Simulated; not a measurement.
# SiBCl₅: a spread of methods and bases, part 2 of 2

Gaussian basis; the settings change from run to run. The steps go on from the part before.

## (9) B3LYP/aug-cc-pVTZ

This run has charge +1, multiplicity 2, atoms shaken by 0.03 Å, D3(BJ) with three-body dispersion, high accuracy, the search for lower states set to off.

in.yaml

```yaml
crystal:
  periodic: [false, false, false]
  atoms:
    - {symbol: Cl, position_ang: [0.306533, 1.663193, 1.915598]}
    - {symbol: B, position_ang: [0.215931, 1.132013, 0.209092]}
    - {symbol: Cl, position_ang: [0.414907, 2.323849, -1.025176]}
    - {symbol: Si, position_ang: [-0.133540, -0.768602, -0.202511]}
    - {symbol: Cl, position_ang: [-1.935219, -1.269993, 0.582248]}
    - {symbol: Cl, position_ang: [1.322927, -1.945679, 0.692581]}
    - {symbol: Cl, position_ang: [-0.043623, -1.158728, -2.163767]}
basis:
  gaussian: {orbitals: aug-cc-pVTZ}
total_charge: 1
magnetization: {spin_polarized: true, initial_magnetization: 1}
hamiltonian: {xc: {name: B3LYP}, dispersion: d3bjatm}
accuracy: high
scf: {lower_state_search: off}
output: {forces: true}
```

The run is started by

```console
dft run in.yaml --threads 4 --pin off --events-out ev --progress --plain --max-ram 11315MiB
```

Output:

```text
Functional definition: B3LYP
  name "B3LYP"
  cite "Stephens, Devlin, Chabalowski & Frisch, J. Phys. Chem. 98, 11623 (1994) doi:10.1021/j100096a001"
  cite "Becke, Phys. Rev. A 38, 3098 (1988) doi:10.1103/PhysRevA.38.3098"
  cite "Lee, Yang & Parr, Phys. Rev. B 37, 785 (1988) doi:10.1103/PhysRevB.37.785"
  cite "Vosko, Wilk & Nusair, Can. J. Phys. 58, 1200 (1980) doi:10.1139/p80-159"
  parameter a0 = 0.2
  parameter ax = 0.72
  parameter ac = 0.81
  exchange = (1 - a0 - ax)*slater_x + ax*b88_x + a0*exact_x
  correlation = (1 - ac)*vwn_rpa_c + ac*lyp_c
these checks for a lower state are left out or cut short: stability, starts, cluster_reference, orbital_swaps, neighbouring_geometries, increment
5087 factors; integrals over basis functions are off by at most 3.6e-9 eV
mean field evaluation 1: about -71165.2811 eV, gradient 2.4e1 eV
mean field evaluation 2: about -71162.9329 eV, gradient 3.2e1 eV
mean field evaluation 4: about -71168.3927 eV, gradient 1.5e0 eV
mean field evaluation 8: about -71168.6431 eV, gradient 3.5e-1 eV
mean field evaluation 16: about -71168.6449 eV, gradient 9.9e-3 eV
mean field evaluation 32: about -71168.6450 eV, gradient 6.0e-5 eV
mean field -71168.64496629 eV, -2615.3994626710 hartree, gradient 8.5e-8 eV, S^2 0.753963; 0 other end points of the search recorded, 0 dependent functions left out
the calculation of the forces begins
reference -71168.64501926 eV, -2615.3994646176 hartree; 52, 51 occupied and 294, 295 virtual orbitals, 5087 factors
Total energy: -71169.34709768 eV, -2615.4252655236 hartree
Atom 0 at     0.306533     1.663193     1.915598 Å, force    -0.196395    -1.160968    -1.352649 eV/Å
Atom 1 at     0.215931     1.132013     0.209092 Å, force     0.732307     4.024633     1.859979 eV/Å
Atom 2 at     0.414907     2.323849    -1.025176 Å, force    -0.172740    -0.994755     0.005784 eV/Å
Atom 3 at    -0.133540    -0.768602    -0.202511 Å, force    -0.020562    -3.468588    -0.053525 eV/Å
Atom 4 at    -1.935219    -1.269993     0.582248 Å, force    -0.067017     0.473550     0.039466 eV/Å
Atom 5 at     1.322927    -1.945679     0.692581 Å, force    -0.220554     0.802494    -0.041318 eV/Å
Atom 6 at    -0.043623    -1.158728    -2.163767 Å, force    -0.055038     0.323634    -0.457737 eV/Å
Dipole moment:     0.033947     0.391436     0.036549 e Å
Checks for a lower state left out: stability, starts, cluster_reference, orbital_swaps, neighbouring_geometries, increment
```

Wall time 1.8 min (4 threads of Arm Neoverse V1, shared host); peak memory 4 GiB.

Largest force 4.494 eV/Å, ⟨S²⟩ 0.754.

## (10) CAM-B3LYP/cc-pVTZ

This run has the search for lower states set to full.

in.yaml

```yaml
crystal:
  periodic: [false, false, false]
  atoms:
    - {symbol: Cl, position_ang: [0.280552, 1.633888, 1.894347]}
    - {symbol: B, position_ang: [0.207341, 1.157428, 0.228746]}
    - {symbol: Cl, position_ang: [0.396833, 2.329072, -1.031411]}
    - {symbol: Si, position_ang: [-0.116365, -0.788197, -0.192724]}
    - {symbol: Cl, position_ang: [-1.950782, -1.316052, 0.523648]}
    - {symbol: Cl, position_ang: [1.305870, -1.924198, 0.723730]}
    - {symbol: Cl, position_ang: [-0.062250, -1.159842, -2.192036]}
basis:
  gaussian: {orbitals: cc-pVTZ}
hamiltonian: {xc: {name: CAM-B3LYP}}
scf: {lower_state_search: full}
output: {forces: true}
```

Launched as before.

Output:

```text
Functional definition: CAM-B3LYP
  name "CAM-B3LYP"
  cite "Yanai, Tew & Handy, Chem. Phys. Lett. 393, 51 (2004) doi:10.1016/j.cplett.2004.06.011"
  cite "Iikura, Tsuneda, Yanai & Hirao, J. Chem. Phys. 115, 3540 (2001) doi:10.1063/1.1383587"
  cite "Becke, Phys. Rev. A 38, 3098 (1988) doi:10.1103/PhysRevA.38.3098"
  cite "Lee, Yang & Parr, Phys. Rev. B 37, 785 (1988) doi:10.1103/PhysRevB.37.785"
  cite "Vosko, Wilk & Nusair, Can. J. Phys. 58, 1200 (1980) doi:10.1139/p80-159"
  parameter alpha = 0.19
  parameter beta = 0.46
  parameter omega = 0.33/bohr
  parameter ac = 0.81
  # Exact exchange under (alpha + beta erf(omega r))/r, Becke's under what is left of 1/r.
  exchange = (1 - alpha - beta)*b88_x + beta*b88_x_sr(omega) + alpha*exact_x + beta*exact_x_lr(omega)
  correlation = (1 - ac)*vwn5_c + ac*lyp_c
1936 factors; their error is unknown
338 factors; integrals over basis functions are off by at most 1.1e-5 eV
mean field evaluation 1: about -71177.0372 eV, gradient 2.0e1 eV
mean field evaluation 2: about -71177.3434 eV, gradient 1.8e1 eV
mean field evaluation 4: about -71178.0557 eV, gradient 1.2e0 eV
mean field evaluation 8: about -71178.3496 eV, gradient 4.2e-1 eV
mean field evaluation 16: about -71177.3313 eV, gradient 1.9e1 eV
mean field -71178.34969737 eV, -2615.7561049602 hartree, gradient 5.4e-5 eV, S^2 0.000000; 0 other end points of the search recorded, 0 dependent functions left out
the calculation of the forces begins
reference -71178.34985693 eV, -2615.7561108238 hartree; 52, 52 occupied and 182, 182 virtual orbitals, 1936 factors
Total energy: -71178.34985693 eV, -2615.7561108238 hartree
Atom 0 at     0.280552     1.633888     1.894347 Å, force     0.008292     0.051314     0.081065 eV/Å
Atom 1 at     0.207341     1.157428     0.228746 Å, force    -0.012091    -0.085019    -0.024756 eV/Å
Atom 2 at     0.396833     2.329072    -1.031411 Å, force     0.013086     0.079288    -0.050895 eV/Å
Atom 3 at    -0.116365    -0.788197    -0.192724 Å, force     0.034741     0.210468     0.045199 eV/Å
Atom 4 at    -1.950782    -1.316052     0.523648 Å, force    -0.192505    -0.072335     0.067848 eV/Å
Atom 5 at     1.305870    -1.924198     0.723730 Å, force     0.144463    -0.133705     0.088098 eV/Å
Atom 6 at    -0.062250    -1.159842    -2.192036 Å, force     0.004014    -0.050011    -0.206558 eV/Å
Dipole moment:     0.037984     0.202444     0.024882 e Å
```

Run time: 10 s. Hardware: 4 threads of Arm Neoverse V1, shared host; peak memory 1.3 GiB.

Largest force 0.218 eV/Å, dipole 1.00 D.

## (11) All runs side by side

```tsv
level	charge	multiplicity	geometry	functions	energy (eV)	time
CCSD/STO-3G	1	2	relaxed	59	-70284.267	12 s
PBE0/def2-mTZVPP	0	3	scaled	181	-71141.174	56 s
SVWN5/def2-mTZVPP	0	1	relaxed	181	-70935.545	1.2 s
SVWN5/6-31++G**	-1	2	relaxed	157	-70932.249	3.7 s
wB97M-V/STO-3G	0	1	shaken	59	-70399.729	4.2 s
BLYP/def2-SVP	0	1	relaxed	122	-71149.460	1.4 s
PBE0-DH/ANO-RCC-VTZP	0	1	relaxed	234	-71359.448	24 s
B3LYP/aug-cc-pVTZ	1	2	shaken	346	-71169.347	1.8 min
CAM-B3LYP/cc-pVTZ	0	1	relaxed	234	-71178.350	10 s
```

## (12) Summary of results

This closing draws on all 2 parts.

| quantity | value |
| --- | --- |
| runs | 9 |
| quickest | SVWN5/def2-mTZVPP, 1.2 s |
| slowest | B3LYP/aug-cc-pVTZ, 1.8 min |
| spread of total energies, same state and geometry | 423.9 eV |
| dipole, same state and geometry | 0.96 to 1.17 D |

**Reading.** B3LYP/aug-cc-pVTZ took 85 times as long as SVWN5/def2-mTZVPP. The jobs differ in tasks and options as well as level. The totals spread over 424 eV; they can't be compared across methods or bases. Some of these runs are scalar-relativistic and others not, which shifts the totals of all-electron atoms past neon by several eV an atom and more; core potentials, where a basis has them, take the core out of the total altogether. At the PBE0-D4/def2-TZVP geometry and in the same state, the sound runs without point charges leave forces up to 1.06 eV/Å (BLYP/def2-SVP), against 1.1 eV/Å where the atoms were moved. At that geometry and state the dipole changes by 23 % between the lowest and highest value.
